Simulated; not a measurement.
# TeAs (Fm-3m): settings compared, part 2 of 2

Earlier steps stand in the parts before.

**3. Single point, PBEsol0**

input reads:

```
crystal:
  lattice:
    - [0.0, 2.967667, 2.967667]
    - [2.967667, 0.0, 2.967667]
    - [2.967667, 2.967667, 0.0]
  atoms:
    - { symbol: Te, position: [0.5, 0.5, 0.5] }
    - { symbol: As, position: [0.0, 0.0, 0.0] }
hamiltonian:
  xc: { exchange: pbesol, correlation: pbesol, exx: { coeff: 0.25 } }
  pseudopotentials: { kind: paw }
kpoints:
  mp_grid: { grid: [4, 4, 4] }
scf:
  occupations: { method: fermi_dirac, width: 0.05 }
output:
  forces: true
  stress: true
  eigenvalues: true
  write_density: true
  write_potential: true
  elf: true
  volumetric_format: npy
```

Potentials or basis: built-in PAW.

Wall time 40 s (1 × NVIDIA H100 80GB HBM3 with 2 threads of AMD EPYC 7R13 (Zen 3), shared host); peak memory 1.6 GiB.

The run converged. Its results:

- Free energy: -11753.1898 eV
- Pressure: -4.7 GPa
- Band gap on the k mesh: none (metal or under the smearing width)

Levels at points of the mesh, in eV from the Fermi level:
| k point | band 12 | band 13 | band 14 | band 15 | band 16 | band 17 | band 18 | band 19 |
| --- | --- | --- | --- | --- | --- | --- | --- | --- |
| (0.00, 0.00, 0.00) | -8.56 | -3.88 | -3.88 | -3.88 | 2.67 | 2.67 | 2.67 | 5.30 |
| (0.00, 0.00, -0.50) | -13.57 | -2.76 | -2.76 | -2.17 | -2.15 | -2.15 | -1.22 | 8.99 |
| (0.00, -0.50, -0.50) | -11.48 | -8.26 | -5.98 | -5.98 | 2.28 | 4.55 | 4.55 | 6.38 |

Caveat: the k mesh is coarse (spacing up to 0.46 Å⁻¹), so the values aren't converged, least of all with exact exchange; the PAW data sets come from PBE, with cores solved anew for the run's functional, which leaves a small shift of forces and pressure; the thresholds are loose for stress. The run has no spin-orbit coupling, so splittings on Te are missing.

**4. Relaxation of cell and atoms, PBEsol0**

input: that of step 3 with these lines changed.

```diff
@@ -23 +23,5 @@
   volumetric_format: npy
+relax:
+  f_tol: 0.01
+  max_steps: 40
+  cell: { stress_tol: 0.05 }
```

Potentials or basis: built-in PAW.

Output:

```text
GPUs: using 1 of 1 available (devices: 1).
Engine: dft, x86_64-unknown-linux-gnu
Pseudopotentials: kind: paw
Pseudopotential: Te, paw, valence charge 16, recommended cutoff 420 eV (normal), Te.paw
Pseudopotential: As, paw, valence charge 15, recommended cutoff 420 eV (normal), As.paw
Functional definition: unnamed
  parameter a_1 = 0.25
  exchange = (1 - a_1)*pbe_x(mu = 0.12345679012345678) + a_1*exact_x
  correlation = pbe_c(beta = 0.046)
device memory: the entry about to start is reckoned to put 0.7 GiB on a device that reports 58.6 GiB free (of which the cap on the GPU budget leaves the run 18.0 GiB)
GPU FFT provider: cuFFT
GPU libraries: cuBLAS 13.8.2, cuFFT 12.4.0, cuSOLVER 12.3.4
[... 393 lines left out ...]
       -0.015571      -0.000000      -0.000000
       -0.000000      -0.015571      -0.000000
       -0.000000      -0.000000      -0.015571
  P = ⅓ Tr σ = -0.0156 GPa (-0.156 kbar)
--- Band table (eV; the first three rows and the last of 8) ---
  k-point 0: bands = ["-29.3861", "-29.3861", "-29.3666", "-29.3666", "-29.3666", "-29.0486", "-29.0486", "-29.0486", "-29.0434", "-29.0434", "-5.5727", "3.6616", "7.7469", "7.7469", "7.7469", "14.6709", "14.6709", "14.6709", "16.9682", "16.9682"]
  k-point 1: bands = ["-29.3787", "-29.3787", "-29.3651", "-29.3645", "-29.3645", "-29.0514", "-29.0514", "-29.0497", "-29.0496", "-29.0496", "-4.7599", "1.0919", "7.9684", "7.9684", "8.9569", "12.1921", "12.1921", "12.7584", "17.4605", "18.5096"]
  k-point 2: bands = ["-29.3709", "-29.3709", "-29.3633", "-29.3620", "-29.3620", "-29.0596", "-29.0596", "-29.0507", "-29.0506", "-29.0506", "-2.6508", "-2.1281", "8.9167", "8.9167", "9.4863", "9.4863", "9.7257", "10.6715", "21.0763", "21.4093"]
  k-point 7: bands = ["-29.3766", "-29.3744", "-29.3636", "-29.3636", "-29.3601", "-29.0551", "-29.0544", "-29.0500", "-29.0499", "-29.0499", "-1.9213", "-1.3311", "3.9776", "3.9776", "9.7503", "10.3828", "17.3527", "17.3527", "17.7651", "17.7651"]
--- Relaxed structure (5 steps of the walk, 5 accepted, 1 SCFs on fresh bases) ---
  F+E_penalty+E_count = -11753.24178828 eV   max|allowed force component| = 4.437e-30 eV/Å   (the final SCF, on the basis selected at the relaxed cell)
  cell:  # Å, volume = 48.8475 Å³
    - [1.6321113550060985e-33, 2.901376872486555, 2.901376872486555]
    - [2.901376872486555, 2.5492783194888446e-33, 2.901376872486555]
    - [2.901376872486555, 2.901376872486555, 1.0190744065791175e-34]
  atoms:
    - { symbol: Te, position: [0.5, 0.5, 0.5] }
    - { symbol: As, position: [-6.084103515889537e-36, 2.0280345053095006e-36, 1.960433355115527e-35] }
```

rho_z.tsv:

```text
# z_ang	rho[e/angstrom^3]
# format = dft-planar-average/11
# lattice	0.000000000	2.901376872	2.901376872
# lattice	2.901376872	0.000000000	2.901376872
# lattice	2.901376872	2.901376872	0.000000000
# sites	2
# site	52	2.901376872	2.901376872	2.901376872
# site	33	0.000000000	0.000000000	-0.000000000
0.000000	1.228388e0
0.136772	1.143615e0
0.273544	9.314124e-1
0.410317	6.851038e-1
0.547089	4.842356e-1
0.683861	3.586347e-1
[... 22 lines left out ...]
3.829622	9.314124e-1
3.966394	1.143615e0
```

Wall time 2.2 min (1 × NVIDIA H100 80GB HBM3 with 2 threads of AMD EPYC 7R13 (Zen 3), shared host); peak memory 1.7 GiB.

What came out:

- Free energy: -11753.2418 eV
- Relaxed volume: 24.42 Å³/atom
- Relaxed cell: a = 4.103 Å, b = 4.103 Å, c = 4.103 Å, α = 60.00°, β = 60.00°, γ = 60.00°
- Space group after relaxing (to 0.05 Å): Fm-3m (No. 225)
- Energy gained by relaxing: 26.0 meV/atom
- Ionic steps: 6
- Pressure after relaxing: 0.0 GPa
- Band gap on the k mesh: none (metal or under the smearing width)

The path:
```
step  energy change (eV)  largest force (eV/Å)  volume (Å³)
   1              0.0000                0.0000        52.27
   2             -0.0104                0.0000        45.85
   3             -0.0526                0.0000        49.08
   4             -0.0529                0.0000        48.89
   5             -0.0529                0.0000        48.85
   6             -0.0520                0.0000        48.85
```

Final structure:
```xyz
2
Lattice="0.0000 2.9014 2.9014 2.9014 0.0000 2.9014 2.9014 2.9014 0.0000" Properties=species:S:1:pos:R:3 pbc="T T T"
Te    2.9014    2.9014    2.9014
As    0.0000    0.0000    0.0000
```

Caveat: the k mesh is coarse (spacing up to 0.46 Å⁻¹), so the values aren't converged, least of all with exact exchange; the plane-wave basis is chosen anew once the cell has moved, so the energies of steps on either side of that aren't comparable; the PAW data sets come from PBE, with cores solved anew for the run's functional, which leaves a small shift of forces and pressure. The run has no spin-orbit coupling, so splittings on Te are missing.

**5. Single point, B3LYP**

input: that of step 4 with these lines changed.

```diff
@@ -9,3 +9,3 @@
 hamiltonian:
-  xc: { exchange: pbesol, correlation: pbesol, exx: { coeff: 0.25 } }
+  xc: b3lyp
   pseudopotentials: { kind: paw }
@@ -19,9 +19 @@
   eigenvalues: true
-  write_density: true
-  write_potential: true
-  elf: true
-  volumetric_format: npy
-relax:
-  f_tol: 0.01
-  max_steps: 40
-  cell: { stress_tol: 0.05 }
```

Wall time 40 s (1 × NVIDIA H100 80GB HBM3 with 2 threads of AMD EPYC 7R13 (Zen 3), shared host); peak memory 1.6 GiB.

Results (log left out):

```yaml
Free_energy: -11860.1116 eV
Pressure: 2.2 GPa
Band_gap_on_the_k_mesh: none (metal or under the smearing width)
```

Levels at points of the mesh, in eV from the Fermi level:
```csv
k point,band 11,band 12,band 13,band 14,band 15,band 16,band 17,band 18,band 19,band 20
"(0.00, 0.00, 0.00)",-16.30,-8.47,-3.66,-3.66,-3.66,2.53,2.53,2.53,5.51,5.51
"(0.00, 0.00, -0.50)",-13.72,-13.20,-2.55,-2.55,-1.97,-1.96,-1.96,-1.03,9.12,9.51
"(0.00, -0.50, -0.50)",-13.85,-11.24,-7.77,-5.64,-5.64,2.65,4.33,4.33,6.07,9.93
```

Caveat: the k mesh is coarse (spacing up to 0.46 Å⁻¹), so the values aren't converged, least of all with exact exchange; the PAW data sets come from PBE, with cores solved anew for the run's functional, which leaves a small shift of forces and pressure; the thresholds are loose for stress. The run has no spin-orbit coupling, so splittings on Te are missing.

**6. The runs side by side**

| task | level | spin | cell | gap on the mesh (eV) | pressure (GPa) |
| --- | --- | --- | --- | --- | --- |
| single point | PBE0 | SOC, no magnetisation | as given | none | -3.0 |
| single point | PBEsol0 | off | as given | none | -4.7 |
| relaxation of cell and atoms | PBEsol0 | off | relaxed | none | 0.0 |
| single point | B3LYP | off | as given | none | 2.2 |

Alike in all rows: potentials or basis built-in PAW; k mesh 4 × 4 × 4; cutoff (eV) 420; smearing fermi-dirac 0.05 eV; the mesh is coarse, so values aren't converged.

Caveats: all runs use coarse meshes; the PAW data sets come from PBE, with cores solved anew for the run's functional, which leaves a small shift of forces and pressure; the thresholds are loose for stress (some runs); the plane-wave basis is chosen anew once the cell has moved, so the energies of steps on either side of that aren't comparable (some runs).

Absolute energies hang on the potentials; compare differences alone.
